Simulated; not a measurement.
Program: an electronic-structure code.

Input file:

```yaml
crystal:
  lattice:
    - [5.065, 0.0, 0.0]
    - [0.0, 5.065, 0.0]
    - [0.0, 0.0, 5.065]
  atoms:
    - { symbol: Zr, position: [-0.00041069, 0.00068993, 0.00021331], spin: 0.1 }
    - { symbol: O, position: [0.24595246, 0.25405343, 0.24663919] }
    - { symbol: O, position: [0.75324315, 0.74676295, 0.75393259] }
    - { symbol: Zr, position: [0.49931999, 0.50041596, 0.0002133], spin: 0.1 }
    - { symbol: O, position: [0.75327371, 0.74673241, 0.24650454] }
    - { symbol: O, position: [0.24598366, 0.25402219, 0.75379781] }
    - { symbol: Zr, position: [0.49972501, 0.00027789, 0.50015174], spin: 0.1 }
    - { symbol: O, position: [0.75317698, 0.25409097, 0.75386558] }
    - { symbol: O, position: [0.24588381, 0.74679765, 0.24657114] }
    - { symbol: Zr, position: [-0.00041113, 0.50041644, 0.50033807], spin: 0.1 }
    - { symbol: O, position: [0.24591373, 0.74682796, 0.75386678] }
    - { symbol: O, position: [0.75320731, 0.25412092, 0.24657229] }
    - { symbol: Li, position: [-0.0009938, 0.501009, 0.00048507] }
magnetization:
  spin_polarized: true
basis:
  ecutwfc: 420.0
kpoints:
  mp_grid: { grid: [3, 3, 3] }
hamiltonian:
  xc: pbe
scf:
  occupations: { method: gaussian, width: 0.02 }
  lower_state_search: "off"
  max_iter: 92
neb:
  images: 1
  f_tol: 0.05
  max_iterations: 8
  order_check: false
  final_atoms:
    - { symbol: Zr, position_ang: [0.00060693, -0.00160898, -0.00237571] }
    - { symbol: O, position_ang: [0.23709615, 0.26334345, 0.26311142] }
    - { symbol: O, position_ang: [0.71890298, 0.7818343, 0.78121254] }
    - { symbol: Zr, position_ang: [0.50249291, 0.50036493, -0.00239843] }
    - { symbol: O, position_ang: [0.76793004, 0.73264946, 0.27012813] }
    - { symbol: O, position_ang: [0.27582643, 0.22503663, 0.77313029] }
    - { symbol: Zr, position_ang: [0.50246905, -0.00160663, 0.4995183] }
    - { symbol: O, position_ang: [0.76832714, 0.2707169, 0.73197259] }
    - { symbol: O, position_ang: [0.27519444, 0.77309821, 0.22498769] }
    - { symbol: Zr, position_ang: [0.00481025, 0.49617087, 0.49520163] }
    - { symbol: O, position_ang: [0.22995712, 0.7325091, 0.73222922] }
    - { symbol: O, position_ang: [0.72716075, 0.22521613, 0.2245351] }
    - { symbol: Li, position_ang: [0.49843042, 0.00270493, 0.00176534] }
```

Launched with:

```bash
$ dft run input.yaml --threads 2 --pin off --max-ram 5120MiB --backend cpu --events-out ev --progress --plain --runs-dir out
```

What does the program answer?

The input was rejected before any iteration.

```
Error: 13 input errors — fix all and re-run
  1. invalid value for `neb.final_atoms`: atom 0 takes position alone, and under basis.gaussian position_ang alone
  2. invalid value for `neb.final_atoms`: atom 1 takes position alone, and under basis.gaussian position_ang alone
  3. invalid value for `neb.final_atoms`: atom 2 takes position alone, and under basis.gaussian position_ang alone
  4. invalid value for `neb.final_atoms`: atom 3 takes position alone, and under basis.gaussian position_ang alone
  5. invalid value for `neb.final_atoms`: atom 4 takes position alone, and under basis.gaussian position_ang alone
  6. invalid value for `neb.final_atoms`: atom 5 takes position alone, and under basis.gaussian position_ang alone
  7. invalid value for `neb.final_atoms`: atom 6 takes position alone, and under basis.gaussian position_ang alone
  8. invalid value for `neb.final_atoms`: atom 7 takes position alone, and under basis.gaussian position_ang alone
  9. invalid value for `neb.final_atoms`: atom 8 takes position alone, and under basis.gaussian position_ang alone
 10. invalid value for `neb.final_atoms`: atom 9 takes position alone, and under basis.gaussian position_ang alone
 11. invalid value for `neb.final_atoms`: atom 10 takes position alone, and under basis.gaussian position_ang alone
 12. invalid value for `neb.final_atoms`: atom 11 takes position alone, and under basis.gaussian position_ang alone
 13. invalid value for `neb.final_atoms`: atom 12 takes position alone, and under basis.gaussian position_ang alone
```

Timing: the PBE path search behind this (13 atoms in its input) lasted 0.02 s of wall time on 2 threads of Arm Neoverse V2. The host was shared, so the time is rough. The program was a development build.
